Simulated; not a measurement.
# BaTiO3: a test of stability by relaxation, part 2 of 2

The task, for BaTiO3: break the symmetry and see whether a relaxation comes back.

DFT r2SCAN, scalar-relativistic, plane waves, PAW. Earlier steps stand in the parts before.

## Step 7: Single point of the disturbed structure

input.yaml reads:

```yaml
crystal:
  lattice:
    - [3.9723167996, 0.0, 0.0]
    - [0.0, 3.9723167996, 0.0]
    - [0.0, 0.0, 4.1123825565]
  atoms:
    - { symbol: Ba, position: [0.0054670078, 0.0047639439, 0.9962856725] }
    - { symbol: Ti, position: [0.517368894, 0.4618484916, 0.4374063419] }
    - { symbol: O, position: [0.4737278138, 0.5377625393, 0.0401977453] }
    - { symbol: O, position: [0.5012485136, 0.0125472914, 0.5488666866] }
    - { symbol: O, position: [0.0021877708, 0.4830777338, 0.5052435538] }
basis:
  ecutwfc: 500
kpoints:
  mp_grid: { grid: [6, 6, 6] }
hamiltonian:
  xc: r2scan
scf:
  occupations: { method: gaussian, width: 0.05 }
output:
  forces: true
  stress: true
  eigenvalues: true
```

Run with:

```
> dft run input.yaml --threads 1 --pin off --max-ram 2560MiB --backend cpu --events-out ev --progress --plain --runs-dir out
```

The log of the run, cut to the lines that bear on the results:

```text
Warning: RAYON_NUM_THREADS=1 ignored (pool sized by the plan → 1); use --threads N
[...]
Pseudopotentials: kind: paw
Pseudopotential: Ba, paw, valence charge 10, recommended cutoff 500 eV (meta_gga), Ba.paw
Pseudopotential: Ti, paw, valence charge 12, recommended cutoff 500 eV (meta_gga), Ti.paw
Pseudopotential: O, paw, valence charge 6, recommended cutoff 500 eV (meta_gga), O.paw
Functional definition: r2SCAN
[...]
Crystal: 5 atoms, lattice volume = 64.891 Å³
Basis set: ecut = 500 eV, 1655 PW (Γ), exchange–correlation on 120×120×120 points (64 copies of the dense FFT grid, shifted against one another)
Bands: 25, of which v1, the nominal top of the filled ones, is band 20 counted from 1 (19 counted from 0)
Symmetry: 1 space group operations
Space group: P1 (ITA 1), of the structure as read, at distance tolerance 4.0e-5 Å
k-points: 112 of 216 (time reversal used)
[...]
SCF iter   1: F=—  HF=-10183.069422 eV  |F-HF|=—  |Δ(HF+E_count)|=         —  Δρ=2.06e-2  dr2=3.41e-1  dr2_τ=2.87e-1  ethr=1.77e-3  ⟨swp⟩=6.1  Hψ=14208  notcnv=0
[...]
SCF iter   9: F=-10183.175861 eV  HF=-10183.175861 eV  |F-HF|=5.65e-9  |Δ(HF+E_count)|=   1.39e-8  Δρ=3.19e-6  dr2=7.04e-9  dr2_τ=1.70e-10  ethr=2.50e-10  ⟨swp⟩=4.1  Hψ=9134  notcnv=0
[...]
SCF converged after 9 iterations
Free energy (F): -10183.175861 eV
[...]
E sigma→0 (E₀):  -10183.175861 eV
Fermi energy:    11.495654 eV
[...]
--- Forces (eV/Å), atoms counted from 1 ---
  atom   1  Ba    -0.07542070    -0.44042396    -0.69222592
  atom   2  Ti    -0.14630237     1.24598784     5.01439825
  atom   3  O      0.53988533    -0.61569396    -3.00096165
  atom   4  O      0.09206546    -0.58501053    -1.12006341
  atom   5  O     -0.41024898     0.39513359    -0.20107036
[...]
--- Stress (GPa, compression-positive) ---
        4.237952      -0.264395      -0.402847
       -0.264396       5.707843       0.366970
       -0.402845       0.366974      15.858779
  P = ⅓ Tr σ = 8.6015 GPa (86.015 kbar)
--- Band table (eV; the first three rows and the last of 112) ---
[... band rows left out ...]
[...]
```

Run time: 47 s. Hardware: 1 thread of Intel Xeon Platinum 8259CL at 2.50GHz (Skylake/Cascade Lake), shared host; peak memory 0.59 GiB.

## Step 8: Relaxing from there

Changes to input.yaml since step 7:

```diff
@@ -23 +23,5 @@
   eigenvalues: true
+relax:
+  adjacent_minimum: "off"
+  f_tol: 0.01
+  max_steps: 80
```

Run with:

```
> dft run input.yaml --threads 1 --pin off --max-ram 2560MiB --backend cpu --events-out ev --progress --plain --runs-dir out
```

The log of the run, cut to the lines that bear on the results:

```text
Warning: output.stress: scf.convergence.dr2_threshold = 1e-7 eV (the SCF's general default) is looser than the 5e-10 eV advised for a printed stress (1e-10 eV for each atom of the cell: 5). What an SCF threshold leaves in a stress goes as its square root, and in the free energy as the [...]
Warning: RAYON_NUM_THREADS=1 ignored (pool sized by the plan → 1); use --threads N
[...]
[... 5 set-up lines as earlier in the session ...]
[...]
Crystal: 5 atoms, lattice volume = 64.891 Å³
Basis set: ecut = 500 eV, 1655 PW (Γ), exchange–correlation on 120×120×120 points (64 copies of the dense FFT grid, shifted against one another)
Bands: 25, of which v1, the nominal top of the filled ones, is band 20 counted from 1 (19 counted from 0)
[... 1 set-up line as earlier in the session ...]
[...]
  atom   1  Ba     0.00088388     0.00088511     0.00061126
  atom   2  Ti     0.00024605    -0.00121774     0.00100690
  atom   3  O      0.00115861    -0.00012724     0.00984409
  atom   4  O      0.00057681    -0.00047595    -0.00532777
  atom   5  O     -0.00277561     0.00087263    -0.00588214
[...]
--- Stress (GPa, compression-positive) ---
        1.021188      -0.119580      -0.386323
       -0.119580       1.035070       0.386754
       -0.386319       0.386752      -0.191284
  P = ⅓ Tr σ = 0.6217 GPa (6.217 kbar)
--- Band table (eV; the first three rows and the last of 112) ---
[... band rows left out ...]
[...]
--- Relaxed structure (7 steps of the walk, 7 accepted, 0 SCFs on fresh bases) ---
  F+E_penalty+E_count = -10183.83095347 eV   max|allowed force component| = 9.778e-3 eV/Å
  atoms:
    - { symbol: Ba, position: [0.0036611300772551327, -0.003729610816101128, 0.9932490813323507] }
    - { symbol: Ti, position: [0.5119156521997276, 0.48804701074238194, 0.4754186826868489] }
    - { symbol: O, position: [0.49802955089530204, 0.5019712172255458, 0.03037242292879707] }
    - { symbol: O, position: [0.49504028065356387, 0.008747533646596075, 0.5144687752503673] }
    - { symbol: O, position: [-0.008646613825848576, 0.5049638492015773, 0.5144910379016364] }
```

Run time: 5 min. Hardware: 1 thread of Intel Xeon Platinum 8259CL at 2.50GHz (Skylake/Cascade Lake), shared host; peak memory 0.63 GiB.

Step by step:

```csv
step,E - E(step 1) (eV/cell),largest force component (eV/Å)
1,0.0000,5.0151
2,-0.4488,1.6133
3,-0.6490,0.2438
4,-0.6517,0.0855
5,-0.6537,0.0871
6,-0.6551,0.0098
7,-0.6551,0.0098
```

Step 1 is the start.

## Step 9: What came out

The summary covers parts 1 to 2. Changes of volume or cell count from the first structure of part 1.

| quantity | value |
| --- | --- |
| cost of the disturbance (test of stability by relaxation, step 3) | 84.7 meV/atom |
| end of the relaxation, from the reference (test of stability by relaxation, step 3) | -2.0 meV/atom |
| final space group (test of stability by relaxation, step 3) | R3m (tolerance 0.05 Å; reference P4mm) |
| volume change (test of stability by relaxation, step 3) | +0.43 % |
| cost of the disturbance (test of stability by relaxation, step 6) | 130.3 meV/atom |
| end of the relaxation, from the reference (test of stability by relaxation, step 6) | -0.7 meV/atom |
| final space group (test of stability by relaxation, step 6) | Cm (tolerance 0.05 Å; reference P4mm) |

**Reading.** Test of stability by relaxation, step 3: it ends 2.0 meV/atom below the reference in R3m: the more symmetric structure was not the lowest nearby. 
